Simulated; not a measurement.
# K3Pd: what changed settings do, part 2 of 2

The task: vary one input for K3Pd at random, run each variation, and where one fails, undo its changes one group at a time.

DFT PBE, scalar-relativistic, plane waves, PAW for the reference; the trials change it, as their inputs show. Earlier steps stand in the parts before.

These settings were drawn at random to show what each does; none of the numbers is a converged property of the crystal.

The input of step 2, to which the differences refer:

```yaml
crystal:
  lattice:
    - [5.445013, 0.0, 0.0]
    - [0.0, 5.445013, 0.0]
    - [0.0, 0.0, 5.445013]
  atoms:
    - { symbol: K, position: [0.5, 0.5, 0.0] }
    - { symbol: K, position: [0.5, 0.0, 0.5] }
    - { symbol: K, position: [0.0, 0.5, 0.5] }
    - { symbol: Pd, position: [0.0, 0.0, 0.0] }
basis:
  ecutwfc: 420
kpoints:
  mp_grid: { grid: [4, 4, 4] }
hamiltonian:
  xc: pbe
scf:
  occupations: { method: gaussian, width: 0.1 }
output:
  forces: true
  stress: true
  eigenvalues: true
```

## Step 9: Trial 6

Changes to input.yaml since step 2:

```diff
@@ -14,2 +14,3 @@
   mp_grid: { grid: [4, 4, 4] }
+  band_path: { path: [[0, 0, 0], [0.5, 0, 0], [0.5, 0.5, 0.5]], npoints: 4 }
 hamiltonian:
@@ -17,3 +18,5 @@
 scf:
-  occupations: { method: gaussian, width: 0.1 }
+  occupations: { method: methfessel_paxton, width: "0.01 Ry" }
+  max_iter: 3
+  convergence: { accept_max_iter: true }
 output:
```

Command:

```sh
$ dft run input.yaml --threads 1 --pin off --max-ram 1331MiB --backend cpu --events-out ev --progress --plain --runs-dir out
```

Log:

```text
Warning: output.stress: scf.convergence.accept_max_iter lets an SCF close with its threshold on dr2 unmet. What such a close leaves in the stress no threshold then bounds, and a free energy that looks settled does not show it. To mend it, remove scf.convergence.accept_max_iter
settings of this run that can trade accuracy for cost: scf.convergence.accept_max_iter: true. Do not mix this run's numbers with those of runs without the same settings; the input reference describes each key
Warning: RAYON_NUM_THREADS=1 ignored (pool sized by the plan → 1); use --threads N
Engine: dft, aarch64-unknown-linux-gnu
Pseudopotentials: kind: paw
Pseudopotential: K, paw, valence charge 9, recommended cutoff 420 eV (normal), K.paw
Pseudopotential: Pd, paw, valence charge 18, recommended cutoff 420 eV (normal), Pd.paw
Functional definition: PBE
  parameter kappa = 0.804
  parameter beta = 0.06672455060314922
  exchange = pbe_x(kappa = kappa, mu = beta*pi^2/3)
  correlation = pbe_c(beta = beta)
Crystal: 4 atoms, lattice volume = 161.435 Å³
Basis set: ecut = 420 eV, 3119 PW (Γ), exchange–correlation on 80×80×80 points (8 copies of the dense FFT grid, shifted against one another)
Bands: 27, of which v1, the nominal top of the filled ones, is band 23 counted from 1 (22 counted from 0)
Symmetry: 48 space group operations
Space group: Pm-3m (ITA 221), of the structure as read, at distance tolerance 5.4e-5 Å
k-points: 10 of 64
Non-local potential: K, projectors of the file, l = 0: 3, l = 1: 2, l = 2: 2
Non-local potential: Pd, projectors of the file, l = 0: 2, l = 1: 2, l = 2: 2, l = 3: 1
PAW form: soft (Blöchl's): semilocal exchange-correlation on the pseudo side does not see the compensation charge
PAW one-centre angular grid: K, 110 points (default); XC on 64 Gauss nodes
PAW one-centre angular grid: Pd, 590 points (default); XC on 64 Gauss nodes
Initial density: superposition of atomic densities (neutral atoms: chi_scale 0, normalization atom), corrected by the library's trained network
Initial wavefunctions: pseudopotential atomic-orbital guess
Functional: x = pbe(κ = 0.804, μ = 0.2195149727645171), c = pbe(β = 0.06672455060314922)
SCF iter   1: F=—  HF=-11585.433307 eV  |F-HF|=—  |Δ(HF+E_count)|=         —  Δρ=4.90e-3  dr2=7.35e-2  ethr=1.77e-3  ⟨swp⟩=5.1  Hψ=2659  notcnv=0
preconditioner: auto → Kerker (q_TF=auto, 2.205 Å⁻¹)  [metal: Δε(μ)=0.080 eV  Ē_g=11.177 eV  σ=0.136 eV  W_gap=0.45  n_scr=26 (ndim 8)  ℏωp=16.3 eV  f_vac=0.000  D(μ)=2.65/eV (n_scr^D=18)]
SCF iter   2: F=—  HF=-11585.424399 eV  |F-HF|=—  |Δ(HF+E_count)|=   8.91e-3  S|Δr|=    0.00e0  Δρ=2.42e-3  dr2=1.01e-2  ethr=1.63e-4  ⟨swp⟩=4.2  Hψ=1619  notcnv=0
SCF iter   3: F=-11585.421392 eV  HF=-11585.423109 eV  |F-HF|=1.72e-3  |Δ(HF+E_count)|=   1.29e-3  S|Δr|=    0.00e0  Δρ=8.03e-4  dr2=3.55e-3  ethr=2.25e-5  ⟨swp⟩=3.0  Hψ=1375  notcnv=0
stopped at the declared iteration budget: scf.max_iter = 3 spent with dr2 = 3.5e-3 eV against the standard gate 1.0e-7 eV (scf.convergence.accept_max_iter; the run is reported unconverged — every observable carries the unconverged density's error)
SCF 1 stopped at its iteration budget after 3 iterations (unconverged): F = -11585.421392 eV  dr2 = 3.55e-3
NSCF: frozen V_eff on 9 k-points
SCF stopped at the declared iteration budget after 3 iterations (unconverged)
Free energy (F): -11585.421392 eV
Harris-Foulkes:  -11585.423109 eV  (|F-HF|=1.72e-3)
Internal energy: -11585.420021 eV  (E = F + TS)
E sigma→0 (E₀):  -11585.421049 eV
Entropy (-TS):   -0.001371 eV (-0.343 meV/atom)
Fermi energy:    4.819404 eV
--- Per-component energies (eV) ---
  E_band       = -722.181837
  E_kinetic    = 1277.343356
  E_local      = -5268.968188  (includes V_loc(G=0)·N_el)
  E_nonlocal   = 257.972196
  E_hartree    = 2067.858576
  E_xc         = -571.168493
  E_vxc        = -702.020967  (∫ρ·V_xc dr)
  E_paw        = -6098.212795  (= ΣΔE_a)
  E_vpaw       = -420.473929  (= ΣTr[D̂ρ^β])
  E_aug_tail   = 0.000190  (compensation charges beyond the density's cutoff)
  E_ewald      = -3250.244865
  E_smearing   = -0.001371  (= −TS)
  E_closure    = 0.000000  (closes the sum)
  Σ components = -11585.421392   (vs F -11585.421392, Δ=0.00e0)
--- Forces (eV/Å), atoms counted from 1 ---
  atom   1  K     -0.00000000    -0.00000000    -0.00000000
  atom   2  K     -0.00000000     0.00000000    -0.00000000
  atom   3  K     -0.00000000     0.00000000     0.00000000
  atom   4  Pd    -0.00000000     0.00000000     0.00000000
  max |Σ_I F_I| component: 5.59e-22 eV/Å
--- Stress (GPa, compression-positive) ---
       -0.023034       0.000000       0.000000
        0.000000      -0.023034       0.000000
        0.000000       0.000000      -0.023034
  P = ⅓ Tr σ = -0.0230 GPa (-0.230 kbar)
--- Band table (eV; the first three rows and the last of 10) ---
  k-point 0: bands = ["-77.9353", "-43.7102", "-43.7102", "-43.7102", "-27.0203", "-26.9686", "-26.9685", "-10.6774", "-10.6774", "-10.6774", "-10.4155", "-10.4155", "-10.4155", "-10.3680", "-10.3680", "-10.3680", "1.9762", "3.4444", "3.4444", "3.5941", "3.5941", "3.5941", "4.9896", "7.4964", "7.4964", "7.4964", "7.5398"]
  k-point 1: bands = ["-77.9353", "-43.7102", "-43.7102", "-43.7102", "-27.0137", "-26.9751", "-26.9685", "-10.6571", "-10.6571", "-10.6440", "-10.4256", "-10.4256", "-10.4191", "-10.4134", "-10.3792", "-10.3792", "2.3477", "3.4840", "3.5113", "3.6047", "3.6064", "3.6064", "4.8040", "6.2483", "7.3009", "7.3009", "7.8594"]
  k-point 2: bands = ["-77.9353", "-43.7102", "-43.7102", "-43.7102", "-27.0030", "-26.9857", "-26.9684", "-10.6324", "-10.6324", "-10.5871", "-10.4824", "-10.4440", "-10.4440", "-10.4227", "-10.3866", "-10.3866", "3.0485", "3.5229", "3.6153", "3.6191", "3.6191", "3.7108", "3.8094", "6.2549", "7.1506", "7.1506", "8.3021"]
  k-point 9: bands = ["-77.9353", "-43.7102", "-43.7102", "-43.7102", "-26.9854", "-26.9854", "-26.9854", "-10.8490", "-10.5772", "-10.5772", "-10.5772", "-10.4481", "-10.4481", "-10.3202", "-10.3202", "-10.3202", "3.4549", "3.4549", "3.4549", "3.7187", "3.7187", "4.0459", "6.2058", "6.2794", "6.2795", "6.2795", "6.4721"]
settings of this run that can trade accuracy for cost: scf.convergence.accept_max_iter: true. Do not mix this run's numbers with those of runs without the same settings; the input reference describes each key
```

Wall time 9.8 s (1 thread of Arm Neoverse N1, shared host); peak memory 0.42 GiB.

The run stops unconverged after 3 SCF iterations (the limit was accepted, so it prints numbers of an unconverged density).

## Step 10: Trial 6, with the SCF limits set back

Changes to input.yaml since step 9:

```diff
@@ -19,4 +19,3 @@
   occupations: { method: methfessel_paxton, width: "0.01 Ry" }
-  max_iter: 3
-  convergence: { accept_max_iter: true }
+  max_iter: 62
 output:
```

Command:

```sh
$ dft run input.yaml --threads 1 --pin off --max-ram 1331MiB --backend cpu --events-out ev --progress --plain --runs-dir out
```

Log, cut to the lines that bear on the results:

```text
[...]
NSCF: frozen V_eff on 9 k-points
SCF converged after 7 iterations
Stability not checked: this state was not tested for a lower state beside it, because cold or Methfessel-Paxton smearing, or corrected tetrahedra, fill the levels in a way that the test cannot read (fill_not_monotonic; see scf.lower_state_search)
Free energy (F): -11585.422539 eV
[...]
E sigma→0 (E₀):  -11585.422205 eV
Entropy (-TS):   -0.001333 eV (-0.333 meV/atom)
Fermi energy:    4.811217 eV
[...]
--- Forces (eV/Å), atoms counted from 1 ---
  atom   1  K      0.00000000     0.00000000     0.00000000
  atom   2  K     -0.00000000    -0.00000000     0.00000000
  atom   3  K      0.00000000    -0.00000000     0.00000000
  atom   4  Pd    -0.00000000     0.00000000     0.00000000
[...]
--- Stress (GPa, compression-positive) ---
       -0.031177      -0.000000       0.000000
        0.000000      -0.031177       0.000000
       -0.000000       0.000000      -0.031177
  P = ⅓ Tr σ = -0.0312 GPa (-0.312 kbar)
--- Band table (eV; the first three rows and the last of 10) ---
  k-point 0: bands = ["-77.9196", "-43.6914", "-43.6914", "-43.6914", "-27.0194", "-26.9676", "-26.9676", "-10.6817", "-10.6817", "-10.6817", "-10.4116", "-10.4116", "-10.4116", "-10.3678", "-10.3678", "-10.3678", "1.9821", "3.4700", "3.4700", "3.6188", "3.6188", "3.6188", "4.9741", [...]
[...]
```

Run time: 6.8 s. Hardware: 1 thread of Arm Neoverse N1, shared host; peak memory 0.42 GiB.

The run converges in 7 SCF iterations on 10 irreducible k-points: energy 0.08 meV per atom above the reference, pressure -0.03 GPa, no gap on the mesh.

## Step 11: Summary of the trials

This closing draws on all 2 parts.

| trial | keys drawn | first outcome | set back | last run, energy against the reference (per atom) | its CPU time |
| --- | --- | --- | --- | --- | --- |
| 1 | the dispersion correction, the grid and accuracy keys | converged | none | n/a | 4.7 s |
| 2 | the k-points, the occupations, the solver, the functional, the grid and accuracy keys | converged | none | n/a | 13 s |
| 3 | the Hubbard term, the k-points, the functional | converged | none | n/a | 4 s |
| 4 | the occupations, the functional, the grid and accuracy keys | refused | the occupations | n/a | 4.8 s |
| 5 | the SCF limits, the occupations, the potentials | converged | none | n/a | 32 s |
| 6 | the SCF limits, the occupations, the task | not converged | the SCF limits | 0.08 meV | 6.8 s |

Of the 6 drawn inputs in this table 4 converged at once. Energies (at zero smearing) are compared only where functional, U, dispersion, potentials, charge, fields and number of atoms are the reference's. These settings were drawn at random to show what each does; none of the numbers is a converged property of the crystal.
